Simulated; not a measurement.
# In3Se: which structure is lowest

Aim: relax 2 candidate structures of In3Se by the same steps and rank them by energy.

Program: an electronic-structure code. Level of theory: DFT r2SCAN, scalar-relativistic, plane waves, PAW. These are calculated values, not measurements.

## 1. The starting structure

The structure is cubic, space group Pm-3n (No. 223). The conventional cell has a = 6.091 Å, b = 6.091 Å, c = 6.091 Å, α = 90.00°, β = 90.00°, γ = 90.00°. In (site symmetry -4m2) is surrounded by 2 In at 3.05 Å and 4 Se at 3.40 Å. Se (site symmetry m-3) is surrounded by 12 In at 3.40 Å.

Coordinates:

```xyz
8
Lattice="6.0906 0.0000 0.0000 0.0000 6.0906 0.0000 0.0000 0.0000 6.0906" Properties=species:S:1:pos:R:3 pbc="T T T"
In    0.0000    3.0453    1.5226
In    0.0000    3.0453    4.5679
In    1.5226    0.0000    3.0453
In    4.5679    0.0000    3.0453
In    3.0453    4.5679    0.0000
In    3.0453    1.5226    0.0000
Se    0.0000    0.0000    0.0000
Se    3.0453    3.0453    3.0453
```

This is candidate A: A15 type (Pm-3n, No. 223).

## 2. Probe: one point at the start (candidate A)

input.yaml

```yaml
crystal:
  lattice:
    - [6.0905554619, 0.0, 0.0]
    - [0.0, 6.0905554619, 0.0]
    - [0.0, 0.0, 6.0905554619]
  atoms:
    - { symbol: In, position: [0.0, 0.5, 0.25] }
    - { symbol: In, position: [0.0, 0.5, 0.75] }
    - { symbol: In, position: [0.25, 0.0, 0.5] }
    - { symbol: In, position: [0.75, 0.0, 0.5] }
    - { symbol: In, position: [0.5, 0.75, 0.0] }
    - { symbol: In, position: [0.5, 0.25, 0.0] }
    - { symbol: Se, position: [0.0, 0.0, 0.0] }
    - { symbol: Se, position: [0.5, 0.5, 0.5] }
basis:
  ecutwfc: 500
kpoints:
  mp_grid: { grid: [4, 4, 4] }
hamiltonian:
  xc: r2scan
scf:
  occupations: { method: gaussian, width: 0.1 }
  lower_state_search: "off"
output:
  forces: true
  stress: true
  eigenvalues: true
```

On the command line:

```
dft run input.yaml --threads 1 --pin off --max-ram 3072MiB --backend cpu --events-out ev --progress --plain --runs-dir out
```

Log, cut to the lines that bear on the results:

```text
Warning: RAYON_NUM_THREADS=1 ignored (pool sized by the plan → 1); use --threads N
[...]
Pseudopotentials: kind: paw
Pseudopotential: In, paw, valence charge 13, recommended cutoff 500 eV (meta_gga), In.paw
Pseudopotential: Se, paw, valence charge 16, recommended cutoff 500 eV (meta_gga), Se.paw
Functional definition: r2SCAN
[...]
Crystal: 8 atoms, lattice volume = 225.928 Å³
Basis set: ecut = 500 eV, 5743 PW (Γ), exchange–correlation on 180×180×180 points (64 copies of the dense FFT grid, shifted against one another)
Bands: 66, of which v1, the nominal top of the filled ones, is band 55 counted from 1 (54 counted from 0)
Symmetry: 48 space group operations
[...]
Entropy (-TS):   -0.010895 eV (-1.362 meV/atom)
Fermi energy:    8.715497 eV
[...]
--- Forces (eV/Å), atoms counted from 1 ---
  atom   1  In     0.00000000     0.00000000     0.00000000
  atom   2  In     0.00000000     0.00000000     0.00000000
  atom   3  In     0.00000000    -0.00000000     0.00000000
  atom   4  In    -0.00000000     0.00000000     0.00000000
  atom   5  In     0.00000000    -0.00000000     0.00000000
  atom   6  In    -0.00000000     0.00000000     0.00000000
  atom   7  Se     0.00000000     0.00000000    -0.00000000
  atom   8  Se     0.00000000    -0.00000000    -0.00000000
[...]
--- Stress (GPa, compression-positive) ---
       -1.245352      -0.000000       0.000000
        0.000000      -1.245352       0.000000
        0.000000       0.000000      -1.245352
  P = ⅓ Tr σ = -1.2454 GPa (-12.454 kbar)
--- Band table (eV; the first three rows and the last of 10) ---
[...]
```

Wall time 27 s (1 thread of Arm Neoverse V1, shared host); peak memory 0.89 GiB.

From the probe: pressure -1.2 GPa, largest force 0.00 eV/Å, gap on this mesh none (metal). By this gap the next run takes a mesh of 6×6×6.

## 3. The relaxation (candidate A)

Changes to input.yaml since step 2:

```diff
@@ -17,3 +17,3 @@
 kpoints:
-  mp_grid: { grid: [4, 4, 4] }
+  mp_grid: { grid: [6, 6, 6] }
 hamiltonian:
@@ -22,3 +22,2 @@
   occupations: { method: gaussian, width: 0.1 }
-  lower_state_search: "off"
 output:
@@ -27 +26,6 @@
   eigenvalues: true
+relax:
+  adjacent_minimum: "off"
+  f_tol: 0.01
+  max_steps: 80
+  cell: { stress_tol: 0.05 }
```

On the command line:

```
dft run input.yaml --threads 1 --pin off --max-ram 3072MiB --backend cpu --events-out ev --progress --plain --runs-dir out
```

Log:

```text
Warning: RAYON_NUM_THREADS=1 ignored (pool sized by the plan → 1); use --threads N
Engine: dft, aarch64-unknown-linux-gnu
[... 4 set-up lines as earlier in the session ...]
  parameter k0 = 0.174
  parameter k1 = 0.065
  parameter a1 = 4.9479
  exchange = r2scan_x(k0 = k0, k1 = k1, a1 = a1)
  correlation = r2scan_c
Crystal: 8 atoms, lattice volume = 225.928 Å³
Basis set: ecut = 500 eV, 5743 PW (Γ), exchange–correlation on 180×180×180 points (64 copies of the dense FFT grid, shifted against one another)
Bands: 66, of which v1, the nominal top of the filled ones, is band 55 counted from 1 (54 counted from 0)
[... 1 set-up line as earlier in the session ...]
Space group: Pm-3n (ITA 223), of the structure as read, at distance tolerance 6.1e-5 Å
k-points: 20 of 216
Non-local potential: In, projectors of the file, l = 0: 2, l = 1: 2, l = 2: 2, l = 3: 2
Non-local potential: Se, projectors of the file, l = 0: 2, l = 1: 2, l = 2: 3, l = 3: 1
PAW form: soft (Blöchl's): semilocal exchange-correlation on the pseudo side does not see the compensation charge
PAW frozen core: In, regenerated for the run's functional (the file was generated under x = pbe(κ = 0.804, μ = 0.2195149727645171), c = pbe(β = 0.06672455060314922))
PAW frozen core: Se, regenerated for the run's functional (the file was generated under x = pbe(κ = 0.804, μ = 0.2195149727645171), c = pbe(β = 0.06672455060314922))
PAW one-centre angular grid: In, 590 points (default); XC on 289 of its mesh's 2783 points in the sphere
PAW one-centre angular grid: Se, 590 points (default); XC on 160 Gauss nodes
Initial density: superposition of atomic densities (neutral atoms: chi_scale 0, normalization atom), corrected by the library's trained network
Initial wavefunctions: pseudopotential atomic-orbital guess
Functional: x = r2scan, c = r2scan; τ floored in thin density (d = 2e-4 eV/Å³)
SCF iter   1: F=—  HF=-44627.495466 eV  |F-HF|=—  |Δ(HF+E_count)|=         —  Δρ=7.24e-3  dr2=1.39e-1  dr2_τ=4.94e-3  ethr=1.77e-3  ⟨swp⟩=6.8  Hψ=5293  notcnv=0  defer=1
preconditioner: auto → Kerker (q_TF=auto, 2.420 Å⁻¹)  [metal: Δε(μ)=0.064 eV  Ē_g=14.457 eV  σ=0.100 eV  W_gap=0.33  n_scr=56 (ndim 8)  ℏωp=23.4 eV  f_vac=0.000  D(μ)=5.30/eV (n_scr^D=26)]
SCF iter   2: F=—  HF=-44627.503340 eV  |F-HF|=—  |Δ(HF+E_count)|=   7.87e-3  Δρ=3.46e-3  dr2=4.10e-2  dr2_τ=7.73e-4  ethr=1.27e-4  ⟨swp⟩=2.2  Hψ=2577  notcnv=0  defer=83
SCF iter   3: F=—  HF=-44627.501547 eV  |F-HF|=—  |Δ(HF+E_count)|=   1.79e-3  Δρ=1.17e-3  dr2=5.47e-3  dr2_τ=5.13e-5  ethr=3.73e-5  ⟨swp⟩=3.0  Hψ=2343  notcnv=0  defer=83
SCF iter   4: F=—  HF=-44627.502340 eV  |F-HF|=—  |Δ(HF+E_count)|=   7.93e-4  Δρ=4.86e-4  dr2=6.34e-4  dr2_τ=1.39e-5  ethr=4.97e-6  ⟨swp⟩=2.0  Hψ=1537  notcnv=0  defer=83
SCF iter   5: F=—  HF=-44627.502562 eV  |F-HF|=—  |Δ(HF+E_count)|=   2.22e-4  Δρ=1.90e-4  dr2=1.21e-4  dr2_τ=3.38e-6  ethr=5.77e-7  ⟨swp⟩=2.0  Hψ=2338  notcnv=0  defer=83
SCF iter   6: F=—  HF=-44627.502611 eV  |F-HF|=—  |Δ(HF+E_count)|=   4.81e-5  Δρ=5.18e-5  dr2=6.71e-6  dr2_τ=1.16e-7  ethr=1.10e-7  ⟨swp⟩=2.0  Hψ=2340  notcnv=0  defer=83
SCF iter   7: F=—  HF=-44627.502581 eV  |F-HF|=—  |Δ(HF+E_count)|=   2.95e-5  Δρ=1.53e-5  dr2=6.53e-7  dr2_τ=5.13e-9  ethr=6.10e-9  ⟨swp⟩=3.0  Hψ=2371  notcnv=0  defer=83
SCF iter   8: F=-44627.502582 eV  HF=-44627.502582 eV  |F-HF|=7.19e-9  |Δ(HF+E_count)|=   8.31e-7  Δρ=2.51e-6  dr2=1.95e-8  dr2_τ=5.25e-10  ethr=9.09e-11  ⟨swp⟩=10.3  Hψ=6107  notcnv=0
SCF 1 converged in 8 iterations: F = -44627.502582 eV  dr2 = 1.95e-8
relax step   1: F+E_penalty+E_count = -44627.50258191 eV  Δ(F+E_penalty+E_count) = +0.000e0 eV  max|allowed force component| = 1.207e-17 eV/Å  Δτ_max = 0.0000 Å  P = -1.197 GPa  Ω = 225.928 Å³  (8 SCF iters, dr2 threshold 1.00e-7 eV, accepted)
Crystal: 8 atoms, lattice volume = 218.487 Å³
Basis set: ecut = 500 eV, 5497 PW (Γ), exchange–correlation on 180×180×180 points (64 copies of the dense FFT grid, shifted against one another)
Initial density: handed on by an earlier stage of this run
Initial wavefunctions: those handed on with the density
iter 1 solved again at ethr=3.21e-5 eV; its pass at ethr=3.10e-3 eV (dr2=3.53e-2 eV) is discarded
SCF iter   1: F=—  HF=-44627.429602 eV  |F-HF|=—  |Δ(HF+E_count)|=         —  Δρ=2.30e-3  dr2=3.52e-2  dr2_τ=2.99e-2  ethr=3.21e-5  ⟨swp⟩=1.1  Hψ=5942  notcnv=0
preconditioner: auto → Kerker (q_TF=auto, 2.433 Å⁻¹)  [metal: Δε(μ)=0.054 eV  Ē_g=14.457 eV  σ=0.100 eV  W_gap=0.29  n_scr=56 (ndim 8)  ℏωp=23.8 eV  f_vac=0.000  D(μ)=4.46/eV (n_scr^D=26)]
SCF iter   2: F=—  HF=-44627.535470 eV  |F-HF|=—  |Δ(HF+E_count)|=   1.06e-1  Δρ=5.75e-4  dr2=1.29e-3  dr2_τ=2.86e-4  ethr=3.20e-5  ⟨swp⟩=2.4  Hψ=2020  notcnv=0
SCF iter   3: F=—  HF=-44627.535443 eV  |F-HF|=—  |Δ(HF+E_count)|=   2.65e-5  Δρ=4.16e-4  dr2=7.62e-4  dr2_τ=6.32e-6  ethr=1.17e-6  ⟨swp⟩=2.0  Hψ=2403  notcnv=0
SCF iter   4: F=—  HF=-44627.535399 eV  |F-HF|=—  |Δ(HF+E_count)|=   4.50e-5  Δρ=1.86e-4  dr2=1.48e-4  dr2_τ=1.12e-6  ethr=6.93e-7  ⟨swp⟩=2.0  Hψ=1462  notcnv=0
SCF iter   5: F=—  HF=-44627.535437 eV  |F-HF|=—  |Δ(HF+E_count)|=   3.83e-5  Δρ=7.16e-5  dr2=1.73e-5  dr2_τ=1.31e-7  ethr=1.34e-7  ⟨swp⟩=2.0  Hψ=1585  notcnv=0
SCF iter   6: F=—  HF=-44627.535449 eV  |F-HF|=—  |Δ(HF+E_count)|=   1.21e-5  Δρ=1.83e-5  dr2=8.99e-7  dr2_τ=9.20e-9  ethr=1.58e-8  ⟨swp⟩=3.0  Hψ=2455  notcnv=0
SCF iter   7: F=-44627.535450 eV  HF=-44627.535450 eV  |F-HF|=2.50e-8  |Δ(HF+E_count)|=   9.41e-7  Δρ=3.82e-6  dr2=4.64e-8  dr2_τ=1.25e-9  ethr=7.27e-10  ⟨swp⟩=6.7  Hψ=4945  notcnv=0
SCF 2 converged in 7 iterations: F = -44627.535450 eV  dr2 = 4.64e-8
relax step   2: F+E_penalty+E_count = -44627.53544984 eV  Δ(F+E_penalty+E_count) = -3.287e-2 eV  max|allowed force component| = 3.184e-17 eV/Å  Δτ_max = 0.0000 Å  P = -0.150 GPa  Ω = 218.487 Å³  energy of the carried Pulay correction = +7.327e-4 eV  (7 SCF iters, dr2 threshold 8.00e-7 eV, accepted)
Crystal: 8 atoms, lattice volume = 217.463 Å³
iter 1 solved again at ethr=6.89e-7 eV; its pass at ethr=3.10e-3 eV (dr2=7.58e-4 eV) is discarded
SCF iter   1: F=—  HF=-44627.533952 eV  |F-HF|=—  |Δ(HF+E_count)|=         —  Δρ=3.26e-4  dr2=6.95e-4  dr2_τ=6.01e-4  ethr=6.89e-7  ⟨swp⟩=2.0  Hψ=5621  notcnv=0
preconditioner: auto → Kerker (q_TF=auto, 2.435 Å⁻¹)  [metal: Δε(μ)=0.045 eV  Ē_g=14.469 eV  σ=0.100 eV  W_gap=0.25  n_scr=56 (ndim 8)  ℏωp=23.9 eV  f_vac=0.000  D(μ)=4.85/eV (n_scr^D=26)]
SCF iter   2: F=—  HF=-44627.536042 eV  |F-HF|=—  |Δ(HF+E_count)|=   2.09e-3  Δρ=8.43e-5  dr2=2.55e-5  dr2_τ=5.77e-6  ethr=6.31e-7  ⟨swp⟩=3.0  Hψ=2260  notcnv=0
SCF iter   3: F=—  HF=-44627.535993 eV  |F-HF|=—  |Δ(HF+E_count)|=   4.91e-5  Δρ=5.98e-5  dr2=1.52e-5  dr2_τ=1.29e-7  ethr=2.32e-8  ⟨swp⟩=2.0  Hψ=2403  notcnv=0
SCF iter   4: F=—  HF=-44627.535993 eV  |F-HF|=—  |Δ(HF+E_count)|=   1.23e-7  Δρ=2.57e-5  dr2=2.81e-6  dr2_τ=2.16e-8  ethr=1.38e-8  ⟨swp⟩=2.0  Hψ=1465  notcnv=0
SCF iter   5: F=—  HF=-44627.535994 eV  |F-HF|=—  |Δ(HF+E_count)|=   8.44e-7  Δρ=1.02e-5  dr2=3.48e-7  dr2_τ=2.70e-9  ethr=2.55e-9  ⟨swp⟩=2.0  Hψ=1585  notcnv=0
SCF iter   6: F=-44627.535994 eV  HF=-44627.535994 eV  |F-HF|=9.59e-9  |Δ(HF+E_count)|=   2.64e-7  Δρ=2.66e-6  dr2=2.06e-8  dr2_τ=2.09e-10  ethr=5.10e-11  ⟨swp⟩=6.5  Hψ=5353  notcnv=0
SCF 3 converged in 6 iterations: F = -44627.535994 eV  dr2 = 2.06e-8
relax step   3: F+E_penalty+E_count = -44627.53599400 eV  Δ(F+E_penalty+E_count) = -5.442e-4 eV  max|allowed force component| = 1.587e-17 eV/Å  Δτ_max = 0.0000 Å  P = +0.013 GPa  Ω = 217.463 Å³  energy of the carried Pulay correction = +8.355e-4 eV  (6 SCF iters, dr2 threshold 5.61e-8 eV, accepted)
Initial wavefunctions: pseudopotential atomic-orbital guess (no wavefunctions were taken with the density)
iter 1 solved again at ethr=1.05e-7 eV; its pass at ethr=3.10e-3 eV (dr2=1.15e-4 eV) is discarded
SCF iter   1: F=—  HF=-44627.535312 eV  |F-HF|=—  |Δ(HF+E_count)|=         —  Δρ=3.29e-5  dr2=3.41e-7  dr2_τ=1.75e-6  ethr=1.05e-7  ⟨swp⟩=3.1  Hψ=8727  notcnv=0
preconditioner: auto → Kerker (q_TF=auto, 2.435 Å⁻¹)  [metal: Δε(μ)=0.051 eV  Ē_g=14.469 eV  σ=0.100 eV  W_gap=0.28  n_scr=56 (ndim 8)  ℏωp=23.9 eV  f_vac=0.000  D(μ)=4.92/eV (n_scr^D=26)]
SCF iter   2: F=—  HF=-44627.535280 eV  |F-HF|=—  |Δ(HF+E_count)|=   3.19e-5  Δρ=1.70e-5  dr2=9.62e-8  dr2_τ=4.49e-8  ethr=3.10e-10  ⟨swp⟩=2.0  Hψ=2410  notcnv=0
SCF iter   3: F=—  HF=-44627.535280 eV  |F-HF|=—  |Δ(HF+E_count)|=   2.85e-7  Δρ=3.16e-6  dr2=1.02e-8  dr2_τ=1.62e-9  ethr=8.74e-11  ⟨swp⟩=2.0  Hψ=2226  notcnv=0
SCF iter   4: F=—  HF=-44627.535280 eV  |F-HF|=—  |Δ(HF+E_count)|=   1.13e-8  Δρ=6.83e-7  dr2=1.42e-9  dr2_τ=6.88e-11  ethr=9.26e-12  ⟨swp⟩=2.0  Hψ=2427  notcnv=0
SCF iter   5: F=—  HF=-44627.535280 eV  |F-HF|=—  |Δ(HF+E_count)|=  1.31e-10  Δρ=4.68e-7  dr2=4.78e-10  dr2_τ=2.23e-11  ethr=1.29e-12  ⟨swp⟩=2.0  Hψ=2424  notcnv=0
SCF iter   6: F=-44627.535280 eV  HF=-44627.535280 eV  |F-HF|=4.37e-11  |Δ(HF+E_count)|=  6.98e-10  Δρ=1.04e-7  dr2=2.33e-11  dr2_τ=2.15e-12  ethr=1.00e-12  ⟨swp⟩=3.0  Hψ=4994  notcnv=0
SCF 4 converged in 6 iterations: F = -44627.535280 eV  dr2 = 2.33e-11
relax step   4: F+E_penalty+E_count = -44627.53528040 eV  Δ(F+E_penalty+E_count) = +7.136e-4 eV  max|allowed force component| = 1.717e-17 eV/Å  Δτ_max = 0.0000 Å  P = +0.008 GPa  Ω = 217.463 Å³  stress off target by 7.52e-3 GPa  SCF on the basis re-selected at this cell (its energy is not comparable with the rows above)  (6 SCF iters)
basis re-selected at this cell: Δ(F+E_penalty+E_count) = +7.136e-4 eV, ΔP = -0.005 GPa vs the last step (what re-selecting the basis moved, of the pressure what is left beyond the Pulay correction that the steps carried, after the strain that the cell walked since its last selection, with what the two solves' SCF thresholds leave and, on support functions, any second-order correction that the steps lacked; it is no measure of the basis error at this ecutwfc). This SCF's stress stands 7.52e-3 GPa from its target on what of the cell is left free (relax.cell.stress_tol is 5.00e-2 GPa) and its largest allowed force component is 1.72e-17 eV/Å (relax.f_tol is 1.00e-2 eV/Å): within both
SCF converged after 6 iterations
Free energy (F): -44627.535280 eV
Harris-Foulkes:  -44627.535280 eV  (|F-HF|=4.37e-11)
Internal energy: -44627.510668 eV  (E = F + TS)
E sigma→0 (E₀):  -44627.522974 eV
Entropy (-TS):   -0.024612 eV (-3.076 meV/atom)
Fermi energy:    9.133643 eV
--- Per-component energies (eV) ---
  E_band       = -1022.793443
  E_kinetic    = 1677.312140
  E_local      = -11502.507256  (includes V_loc(G=0)·N_el)
  E_nonlocal   = 1008.297414
  E_hartree    = 5008.191696
  E_xc         = -1406.406081
  E_vxc        = -855.967727  (∫ρ·V_xc dr)
  E_paw        = -28930.542639  (= ΣΔE_a)
  E_vpaw       = -1421.806046  (= ΣTr[D̂ρ^β])
  E_aug_tail   = -0.000379  (compensation charges beyond the density's cutoff)
  E_vtau       = 55.495068  (kinetic-family band-sum trace: ∫τ·v_τ [+ j·A + Jᵃ·Aᵃ] dr)
  E_ewald      = -10484.119298
  E_core_change = 2.263735  (= ΣΔE_core)
  E_smearing   = -0.024612  (= −TS)
  E_closure    = 0.000000  (closes the sum)
  Σ components = -44627.535280   (vs F -44627.535280, Δ=0.00e0)
--- Forces (eV/Å), atoms counted from 1 ---
  atom   1  In    -0.00000000    -0.00000000    -0.00000000
  atom   2  In     0.00000000     0.00000000    -0.00000000
  atom   3  In     0.00000000    -0.00000000    -0.00000000
  atom   4  In    -0.00000000    -0.00000000     0.00000000
  atom   5  In    -0.00000000    -0.00000000    -0.00000000
  atom   6  In     0.00000000     0.00000000     0.00000000
  atom   7  Se     0.00000000    -0.00000000    -0.00000000
  atom   8  Se    -0.00000000     0.00000000    -0.00000000
  max |Σ_I F_I| component: 7.23e-18 eV/Å
--- Stress (GPa, compression-positive) ---
        0.007520      -0.000000      -0.000000
       -0.000000       0.007520      -0.000000
       -0.000000      -0.000000       0.007520
  P = ⅓ Tr σ = 0.0075 GPa (0.075 kbar)
--- Band table (eV; the first three rows and the last of 20) ---
  k-point 0: bands = ["-39.2458", "-39.2458", "-39.2458", "-39.2458", "-39.2452", "-39.2452", "-39.2452", "-39.2451", "-39.2451", "-39.2451", "-6.5011", "-6.4860", "-6.4860", "-6.3053", "-6.3053", "-6.3053", "-6.2202", "-6.2150", "-6.2072", "-6.2072", "-6.2072", "-6.1494", "-6.1494", "-6.1494", "-6.1395", "-6.1395", "-6.0700", "-6.0700", "-6.0700", "-6.0448", "-6.0448", "-5.9413", "-5.9413", "-5.9413", "-5.9412", "-5.9412", "-5.9412", "-5.7753", "-5.7753", "-5.7753", "-4.2586", "-3.7131", "1.8525", "3.6530", "3.6530", "4.2295", "4.2295", "4.2295", "6.3904", "6.3904", "6.3904", "7.9817", "7.9817", "8.5497", "8.5497", "8.5497", "9.6910", "10.4728", "10.4728", "10.4728", "10.6545", "10.6545", "10.6545", "13.5308", "13.5308", "13.5308"]
  k-point 1: bands = ["-39.2458", "-39.2458", "-39.2458", "-39.2458", "-39.2452", "-39.2452", "-39.2452", "-39.2451", "-39.2451", "-39.2451", "-6.4963", "-6.4864", "-6.4431", "-6.3180", "-6.2950", "-6.2950", "-6.2264", "-6.2087", "-6.2001", "-6.2001", "-6.1920", "-6.1503", "-6.1494", "-6.1494", "-6.1376", "-6.1332", "-6.0725", "-6.0695", "-6.0695", "-6.0500", "-6.0480", "-5.9616", "-5.9616", "-5.9421", "-5.9421", "-5.9401", "-5.9398", "-5.8237", "-5.7732", "-5.7732", "-4.2160", "-3.7404", "1.8169", "2.8637", "3.7711", "4.3414", "4.3414", "5.2608", "6.2405", "6.2405", "6.3510", "6.9355", "8.2755", "8.2755", "8.3851", "8.6495", "10.1571", "10.1571", "10.2707", "10.5977", "11.3327", "11.3834", "11.3834", "13.1161", "13.8299", "13.8299"]
  k-point 2: bands = ["-39.2458", "-39.2458", "-39.2458", "-39.2458", "-39.2452", "-39.2452", "-39.2452", "-39.2451", "-39.2451", "-39.2451", "-6.4934", "-6.4879", "-6.3240", "-6.3167", "-6.2756", "-6.2756", "-6.2649", "-6.1919", "-6.1837", "-6.1837", "-6.1561", "-6.1443", "-6.1385", "-6.1385", "-6.1331", "-6.1267", "-6.0819", "-6.0689", "-6.0689", "-6.0590", "-6.0554", "-6.0136", "-6.0136", "-5.9549", "-5.9437", "-5.9437", "-5.9378", "-5.9373", "-5.7694", "-5.7694", "-4.1022", "-3.8239", "1.7672", "2.1845", "4.1265", "4.6672", "4.6672", "5.5021", "5.7801", "5.7801", "6.4747", "7.0648", "7.8367", "8.0690", "8.0690", "9.1137", "9.6863", "9.6863", "10.9661", "11.8314", "12.1346", "12.2039", "12.3186", "12.7032", "12.7032", "14.2477"]
  k-point 19: bands = ["-39.2458", "-39.2458", "-39.2458", "-39.2458", "-39.2452", "-39.2452", "-39.2452", "-39.2452", "-39.2452", "-39.2452", "-6.1896", "-6.1896", "-6.1896", "-6.1896", "-6.1896", "-6.1896", "-6.1498", "-6.1498", "-6.1498", "-6.1498", "-6.1498", "-6.1498", "-6.1180", "-6.1180", "-6.1080", "-6.1080", "-6.1080", "-6.1080", "-6.0828", "-6.0828", "-6.0828", "-6.0828", "-6.0828", "-6.0828", "-6.0493", "-6.0493", "-6.0493", "-6.0493", "-6.0493", "-6.0493", "-3.8472", "-3.8472", "2.7749", "2.7749", "2.7749", "2.7749", "2.7749", "2.7749", "8.2845", "8.2845", "8.2845", "8.2845", "8.2845", "8.2845", "9.1650", "9.1650", "12.4500", "12.4500", "12.4500", "12.4500", "12.4500", "12.4500", "12.7876", "12.7876", "12.7876", "12.7876"]
--- Relaxed structure (3 steps of the walk, 3 accepted, 1 SCFs on fresh bases) ---
  F+E_penalty+E_count = -44627.53528040 eV   max|allowed force component| = 1.717e-17 eV/Å   (the final SCF, on the basis selected at the relaxed cell)
  cell:  # Å, volume = 217.4632 Å³
    - [6.013517631237783, -9.950638046000717e-34, -1.2839532962581572e-34]
    - [-9.950638046000717e-34, 6.013517631237783, -1.2839532962581572e-34]
    - [-1.2839532962581572e-34, -1.2839532962581572e-34, 6.013517631237783]
  atoms:
    - { symbol: In, position: [3.382438672216642e-35, 0.5, 0.25] }
    - { symbol: In, position: [4.5682479693540654e-35, 0.5, 0.7500000000000001] }
    - { symbol: In, position: [0.25, -4.315028275694514e-35, 0.5] }
    - { symbol: In, position: [0.7500000000000001, -8.00421275567761e-35, 0.5] }
    - { symbol: In, position: [0.5, 0.7500000000000001, -4.3644369964085715e-35] }
    - { symbol: In, position: [0.5, 0.25, 6.176090089257413e-35] }
    - { symbol: Se, position: [-1.2214247499854743e-34, 4.282089128551804e-36, -7.411308107108897e-36] }
    - { symbol: Se, position: [0.5, 0.5, 0.5] }
```

It took 3 min on 1 thread of Arm Neoverse V1, shared host; peak memory 0.95 GiB.

Relaxation path:

```csv
step,energy from step 1 (eV/cell),largest force component (eV/Å),pressure (GPa),volume (Å³)
1,0.0000,0.0000,-1.20,225.93
2,-0.0329,0.0000,-0.15,218.49
3,-0.0334,0.0000,0.01,217.46
4,-0.0327,0.0000,0.01,217.46
```

Step 1 is the start. Step 4 repeats the geometry before it on a plane-wave basis chosen anew for that cell, so its energy need not be comparable with the rows above.

|  | before | after | change |
| --- | --- | --- | --- |
| a (Å) | 6.091 | 6.014 | -1.3 % |
| b (Å) | 6.091 | 6.014 | -1.3 % |
| c (Å) | 6.091 | 6.014 | -1.3 % |
| volume (Å³/atom) | 28.24 | 27.18 | -3.7 % |
| shortest distance (Å) | 3.045 | 3.007 | -1.3 % |
| space group (0.01 Å) | Pm-3n | Pm-3n | same |

The run keeps the 48 symmetry operations of the start, so it could not have lowered the symmetry.

(Continued in part 2 of 4.)
